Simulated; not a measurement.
# C4H7InO: one molecule under many settings, part 2 of 2

Gaussian basis; the settings change from run to run. The steps go on from the part before.

### 6 PBE0-DH/STO-3G

Set apart from the defaults: charge +1, multiplicity 2, coordinates scaled by 1.25.

The input, in.yaml:

```yaml
crystal:
  periodic: [false, false, false]
  atoms:
    - {symbol: C, position_ang: [-2.685036, 0.447174, 1.616331]}
    - {symbol: C, position_ang: [-1.349100, 0.211038, 0.962266]}
    - {symbol: C, position_ang: [0.249013, -0.068493, 0.180698]}
    - {symbol: C, position_ang: [0.428752, -1.841690, -0.466228]}
    - {symbol: O, position_ang: [1.606572, 0.359873, 1.279057]}
    - {symbol: In, position_ang: [0.768702, 1.923232, -1.661294]}
    - {symbol: H, position_ang: [-3.865817, 0.669932, 2.186569]}
    - {symbol: H, position_ang: [-0.562538, -2.137012, -1.357851]}
    - {symbol: H, position_ang: [1.633406, -2.005242, -1.085545]}
    - {symbol: H, position_ang: [0.345476, -2.742757, 0.563964]}
    - {symbol: H, position_ang: [1.386743, -0.101294, 2.371577]}
    - {symbol: H, position_ang: [2.057685, 1.398130, -3.311841]}
    - {symbol: H, position_ang: [-0.013883, 3.887106, -1.277690]}
basis:
  gaussian: {orbitals: STO-3G}
total_charge: 1
magnetization: {spin_polarized: true, initial_magnetization: 1}
hamiltonian: {xc: {name: PBE0-DH}}
output: {forces: true}
```

Launch:

```
$ dft run in.yaml --threads 4 --pin off --events-out ev --progress --plain --max-ram 10444MiB
```

Output, cut to the lines that bear on the results:

```text
Functional definition: PBE0-DH
  name "PBE0-DH"
  cite "Brémond & Adamo, J. Chem. Phys. 135, 024106 (2011) doi:10.1063/1.3604569"
  cite "Perdew, Burke & Ernzerhof, Phys. Rev. Lett. 77, 3865 (1996) doi:10.1103/PhysRevLett.77.3865"
[...]
801 factors; integrals over basis functions are off by at most 5.5e-5 eV
[...]
mean field -160879.53163580 eV, -5912.2137395525 hartree, gradient 2.6e-6 eV, S^2 1.338724; 9 other end points of the search recorded, 0 dependent functions left out
23 core orbitals not correlated: weight in the atoms' cores, before any rotation towards them, 1.000 or more for the frozen orbitals, at most 0.000 for the correlated occupied ones
reference -160879.53165334 eV, -5912.2137401971 hartree; 21, 20 occupied and 15, 16 virtual orbitals, 801 factors
second order -15.41628850 eV of doubles, -0.00000000 eV of singles
[...]
Atom 3 at     0.428752    -1.841690    -0.466228 Å, force    -0.171521    -1.758010    -0.502686 eV/Å
Atom 4 at     1.606572     0.359873     1.279057 Å, force    -5.113722    -3.157779     0.937244 eV/Å
Atom 5 at     0.768702     1.923232    -1.661294 Å, force     0.594054     1.420934    -0.989523 eV/Å
Atom 6 at    -3.865817     0.669932     2.186569 Å, force     5.073423    -0.939036    -2.463302 eV/Å
Atom 7 at    -0.562538    -2.137012    -1.357851 Å, force     4.256637     1.559180     3.931580 eV/Å
Atom 8 at     1.633406    -2.005242    -1.085545 Å, force    -5.224670     1.053935     2.805830 eV/Å
Atom 9 at     0.345476    -2.742757     0.563964 Å, force     0.367277     4.167070    -4.336738 eV/Å
Atom 10 at     1.386743    -0.101294     2.371577 Å, force     0.264859     1.913347    -5.334539 eV/Å
Atom 11 at     2.057685     1.398130    -3.311841 Å, force    -2.438664     0.663707     3.213098 eV/Å
Atom 12 at    -0.013883     3.887106    -1.277690 Å, force     1.305324    -3.841177    -0.478718 eV/Å
Dipole moment:    -0.825164    -0.421310     0.573622 e Å
```

Run time: 36 s. Hardware: 4 threads of AMD EPYC, shared host.

Largest force 6.412 eV/Å, ⟨S²⟩ 1.339. The spin excess of 0.59 shows a contaminated determinant.

### 7 HSE06/x2c-TZVPPall

Options: unrestricted orbitals.

The input, in.yaml:

```yaml
crystal:
  periodic: [false, false, false]
  atoms:
    - {symbol: C, position_ang: [-2.148029, 0.357740, 1.293064]}
    - {symbol: C, position_ang: [-1.079280, 0.168830, 0.769813]}
    - {symbol: C, position_ang: [0.199210, -0.054794, 0.144559]}
    - {symbol: C, position_ang: [0.343001, -1.473352, -0.372983]}
    - {symbol: O, position_ang: [1.285258, 0.287899, 1.023246]}
    - {symbol: In, position_ang: [0.614961, 1.538586, -1.329035]}
    - {symbol: H, position_ang: [-3.092654, 0.535946, 1.749255]}
    - {symbol: H, position_ang: [-0.450030, -1.709609, -1.086280]}
    - {symbol: H, position_ang: [1.306725, -1.604193, -0.868436]}
    - {symbol: H, position_ang: [0.276380, -2.194206, 0.451171]}
    - {symbol: H, position_ang: [1.109395, -0.081035, 1.897262]}
    - {symbol: H, position_ang: [1.646148, 1.118504, -2.649473]}
    - {symbol: H, position_ang: [-0.011107, 3.109685, -1.022152]}
basis:
  gaussian: {orbitals: x2c-TZVPPall}
magnetization: {spin_polarized: true, initial_magnetization: 0}
hamiltonian: {xc: {name: HSE06}}
output: {forces: true}
```

Same command.

Output, cut to the lines that bear on the results:

```text
Functional definition: HSE06
  name "HSE06"
  cite "Heyd, Scuseria & Ernzerhof, J. Chem. Phys. 118, 8207 (2003) doi:10.1063/1.1564060"
  cite "Krukau, Vydrov, Izmaylov & Scuseria, J. Chem. Phys. 125, 224106 (2006) doi:10.1063/1.2404663"
  cite "Heyd & Scuseria, J. Chem. Phys. 120, 7274 (2004) doi:10.1063/1.1668634"
  cite "Ernzerhof & Perdew, J. Chem. Phys. 109, 3313 (1998) doi:10.1063/1.476928"
  cite "Perdew, Burke & Ernzerhof, Phys. Rev. Lett. 77, 3865 (1996) doi:10.1103/PhysRevLett.77.3865"
  parent pbe
[...]
  # The whole range is PBE's own exchange, as in plane waves. The composition of these papers is wPBEh.
[...]
1966 factors; their error is unknown
135 factors; integrals over basis functions are off by at most 3.9e-7 eV
[...]
Atom 3 at     0.343001    -1.473352    -0.372983 Å, force     0.006285    -0.030868    -0.009967 eV/Å
Atom 4 at     1.285258     0.287899     1.023246 Å, force     0.005228    -0.032683     0.090158 eV/Å
Atom 5 at     0.614961     1.538586    -1.329035 Å, force     0.007248     0.021864    -0.019044 eV/Å
Atom 6 at    -3.092654     0.535946     1.749255 Å, force     0.023234    -0.003857    -0.009368 eV/Å
Atom 7 at    -0.450030    -1.709609    -1.086280 Å, force     0.017232    -0.000348     0.012938 eV/Å
Atom 8 at     1.306725    -1.604193    -0.868436 Å, force    -0.020339    -0.001363     0.008295 eV/Å
Atom 9 at     0.276380    -2.194206     0.451171 Å, force     0.001932     0.008365    -0.017691 eV/Å
Atom 10 at     1.109395    -0.081035     1.897262 Å, force     0.017236     0.037507    -0.078745 eV/Å
Atom 11 at     1.646148     1.118504    -2.649473 Å, force     0.018752    -0.003443    -0.025101 eV/Å
Atom 12 at    -0.011107     3.109685    -1.022152 Å, force    -0.008343     0.029658     0.001761 eV/Å
Dipole moment:    -0.127211    -0.161051     0.018999 e Å
```

Run time: 47 s. Hardware: 4 threads of AMD EPYC, shared host; peak memory 1.7 GiB.

Largest force 0.096 eV/Å, dipole 0.99 D, ⟨S²⟩ 0.000.

### 8 HSE06/def2-SVPD

Options: atoms shaken by 0.03 Å, finite nuclei, D4 dispersion.

The input, in.yaml:

```yaml
crystal:
  periodic: [false, false, false]
  atoms:
    - {symbol: C, position_ang: [-2.179831, 0.320275, 1.292819]}
    - {symbol: C, position_ang: [-1.070406, 0.223764, 0.747986]}
    - {symbol: C, position_ang: [0.214765, -0.042965, 0.145958]}
    - {symbol: C, position_ang: [0.350021, -1.497296, -0.357173]}
    - {symbol: O, position_ang: [1.247350, 0.303485, 1.033321]}
    - {symbol: In, position_ang: [0.593178, 1.490798, -1.325217]}
    - {symbol: H, position_ang: [-3.052832, 0.609256, 1.754944]}
    - {symbol: H, position_ang: [-0.395740, -1.752056, -1.128786]}
    - {symbol: H, position_ang: [1.358122, -1.592907, -0.875611]}
    - {symbol: H, position_ang: [0.243301, -2.190413, 0.393986]}
    - {symbol: H, position_ang: [1.099278, -0.056710, 1.915752]}
    - {symbol: H, position_ang: [1.659676, 1.122488, -2.667615]}
    - {symbol: H, position_ang: [-0.004192, 3.090790, -1.008753]}
basis:
  gaussian: {orbitals: def2-SVPD, nuclear_model: gaussian}
hamiltonian: {xc: {name: HSE06}, dispersion: d4}
output: {forces: true}
```

The command is unchanged.

Output, cut to the lines that bear on the results:

```text
Functional definition: HSE06
  name "HSE06"
  cite "Heyd, Scuseria & Ernzerhof, J. Chem. Phys. 118, 8207 (2003) doi:10.1063/1.1564060"
  cite "Krukau, Vydrov, Izmaylov & Scuseria, J. Chem. Phys. 125, 224106 (2006) doi:10.1063/1.2404663"
  cite "Heyd & Scuseria, J. Chem. Phys. 120, 7274 (2004) doi:10.1063/1.1668634"
  cite "Ernzerhof & Perdew, J. Chem. Phys. 109, 3313 (1998) doi:10.1063/1.476928"
  cite "Perdew, Burke & Ernzerhof, Phys. Rev. Lett. 77, 3865 (1996) doi:10.1103/PhysRevLett.77.3865"
  parent pbe
[...]
  # The whole range is PBE's own exchange, as in plane waves. The composition of these papers is wPBEh.
[...]
2010 factors; integrals over basis functions are off by at most 9.8e-4 eV
207 factors; integrals over basis functions are off by at most 4.6e-7 eV
[...]
Atom 3 at     0.350021    -1.497296    -0.357173 Å, force     1.190533     2.333370    -3.000572 eV/Å
Atom 4 at     1.247350     0.303485     1.033321 Å, force     0.908779     0.221623     0.347217 eV/Å
Atom 5 at     0.593178     1.490798    -1.325217 Å, force     0.369331     0.675955    -0.620766 eV/Å
Atom 6 at    -3.052832     0.609256     1.754944 Å, force    -1.814042     0.405455     0.854604 eV/Å
Atom 7 at    -0.395740    -1.752056    -1.128786 Å, force    -0.071978     0.253742     0.091087 eV/Å
Atom 8 at     1.358122    -1.592907    -0.875611 Å, force    -0.928760    -0.086325     0.721982 eV/Å
Atom 9 at     0.243301    -2.190413     0.393986 Å, force    -0.107026    -1.919599     2.329584 eV/Å
Atom 10 at     1.099278    -0.056710     1.915752 Å, force    -0.104473    -0.052217    -0.013128 eV/Å
Atom 11 at     1.659676     1.122488    -2.667615 Å, force    -0.163252     0.003133     0.135089 eV/Å
Atom 12 at    -0.004192     3.090790    -1.008753 Å, force     0.001654    -0.118621    -0.044050 eV/Å
Dipole moment:    -0.125825    -0.203942     0.044416 e Å
```

It took 13 s on 4 threads of AMD EPYC, shared host; peak memory 0.73 GiB.

Largest force 4.250 eV/Å, dipole 1.17 D.

### 9 SVWN5/def2-TZVP

This run has unrestricted orbitals, the search for lower states set to off.

The input, in.yaml:

```yaml
crystal:
  periodic: [false, false, false]
  atoms:
    - {symbol: C, position_ang: [-2.148029, 0.357740, 1.293064]}
    - {symbol: C, position_ang: [-1.079280, 0.168830, 0.769813]}
    - {symbol: C, position_ang: [0.199210, -0.054794, 0.144559]}
    - {symbol: C, position_ang: [0.343001, -1.473352, -0.372983]}
    - {symbol: O, position_ang: [1.285258, 0.287899, 1.023246]}
    - {symbol: In, position_ang: [0.614961, 1.538586, -1.329035]}
    - {symbol: H, position_ang: [-3.092654, 0.535946, 1.749255]}
    - {symbol: H, position_ang: [-0.450030, -1.709609, -1.086280]}
    - {symbol: H, position_ang: [1.306725, -1.604193, -0.868436]}
    - {symbol: H, position_ang: [0.276380, -2.194206, 0.451171]}
    - {symbol: H, position_ang: [1.109395, -0.081035, 1.897262]}
    - {symbol: H, position_ang: [1.646148, 1.118504, -2.649473]}
    - {symbol: H, position_ang: [-0.011107, 3.109685, -1.022152]}
basis:
  gaussian: {orbitals: def2-TZVP}
magnetization: {spin_polarized: true, initial_magnetization: 0}
hamiltonian: {xc: {name: SVWN5}}
scf: {lower_state_search: off}
output: {forces: true}
```

Same command.

Output, cut to the lines that bear on the results:

```text
Functional definition: SVWN5
  name "SVWN5"
  cite "Dirac, Proc. Camb. Phil. Soc. 26, 376 (1930) doi:10.1017/S0305004100016108"
  cite "Slater, Phys. Rev. 81, 385 (1951) doi:10.1103/PhysRev.81.385"
  cite "Vosko, Wilk & Nusair, Can. J. Phys. 58, 1200 (1980) doi:10.1139/p80-159"
[...]
1567 factors; their error is unknown
[...]
mean field -11419.66817114 eV, -419.6650647602 hartree, gradient 2.8e-6 eV, S^2 0.000000; 0 other end points of the search recorded, 0 dependent functions left out
[...]
reference -11419.66823222 eV, -419.6650670049 hartree; 30, 30 occupied and 217, 217 virtual orbitals, 1567 factors
Total energy: -11419.66823222 eV, -419.6650670049 hartree
Atom 0 at    -2.148029     0.357740     1.293064 Å, force    -0.247480     0.030122     0.130348 eV/Å
Atom 1 at    -1.079280     0.168830     0.769813 Å, force     1.002580    -0.120326    -0.535249 eV/Å
[...]
Atom 5 at     0.614961     1.538586    -1.329035 Å, force    -0.026985    -0.131111     0.146439 eV/Å
Atom 6 at    -3.092654     0.535946     1.749255 Å, force    -0.347600     0.065890     0.173417 eV/Å
Atom 7 at    -0.450030    -1.709609    -1.086280 Å, force    -0.229453    -0.063410    -0.203741 eV/Å
Atom 8 at     1.306725    -1.604193    -0.868436 Å, force     0.282915    -0.011476    -0.146158 eV/Å
Atom 9 at     0.276380    -2.194206     0.451171 Å, force    -0.031261    -0.165955     0.253807 eV/Å
Atom 10 at     1.109395    -0.081035     1.897262 Å, force    -0.156251    -0.237664     0.625376 eV/Å
Atom 11 at     1.646148     1.118504    -2.649473 Å, force    -0.009637    -0.009891     0.035904 eV/Å
Atom 12 at    -0.011107     3.109685    -1.022152 Å, force     0.009633    -0.040190     0.015849 eV/Å
Dipole moment:    -0.129771    -0.172099     0.033959 e Å
Checks for a lower state left out: stability, starts, cluster_reference, orbital_swaps, neighbouring_geometries, increment
```

Run time: 7.5 s. Hardware: 4 threads of AMD EPYC, shared host.

Largest force 1.143 eV/Å, dipole 1.05 D, ⟨S²⟩ 0.000.

### 10 The runs in one table

| level | charge | multiplicity | geometry | functions | energy (eV) | time |
| --- | --- | --- | --- | --- | --- | --- |
| B97M-V/def2-mTZVPP | 0 | 1 | relaxed | 171 | -11481.649 | 19 s |
| PBE-QIDH/def2-TZVP | 0 | 1 | relaxed | 247 | -11468.117 | 58 s |
| RPA/x2c-TZVPPall | 0 | 1 | scaled, point charge | 313 | -166267.086 | 41 s |
| B2GP-PLYP/def2-SVPD | 0 | 1 | relaxed | 191 | -11458.045 | 58 s |
| PBE0-DH/STO-3G | 1 | 2 | scaled | 59 | -160881.459 | 36 s |
| HSE06/x2c-TZVPPall | 0 | 1 | relaxed | 313 | -166326.810 | 47 s |
| HSE06/def2-SVPD | 0 | 1 | shaken | 191 | -11467.570 | 13 s |
| SVWN5/def2-TZVP | 0 | 1 | relaxed | 247 | -11419.668 | 7.5 s |

### 11 What came out

The summary covers parts 1 to 2.

| quantity | value |
| --- | --- |
| runs | 8 |
| quickest | SVWN5/def2-TZVP, 7.5 s |
| slowest | B2GP-PLYP/def2-SVPD, 58 s |
| spread of total energies, same state and geometry | 154907.1 eV |
| dipole, same state and geometry | 0.99 to 1.14 D |

**Reading.** B2GP-PLYP/def2-SVPD took 8 times as long as SVWN5/def2-TZVP. The jobs differ in tasks and options as well as level. The totals spread over 154907 eV; they can't be compared across methods or bases. Some of these runs are scalar-relativistic and others not, which shifts the totals of all-electron atoms past neon by several eV an atom and more; core potentials, where a basis has them, take the core out of the total altogether. At the PBE0-D4/def2-TZVP geometry and in the same state, the sound runs without point charges leave forces up to 1.41 eV/Å (B2GP-PLYP/def2-SVPD), against 4.2 eV/Å where the atoms were moved. At that geometry and state the dipole changes by 15 % between the lowest and highest value.
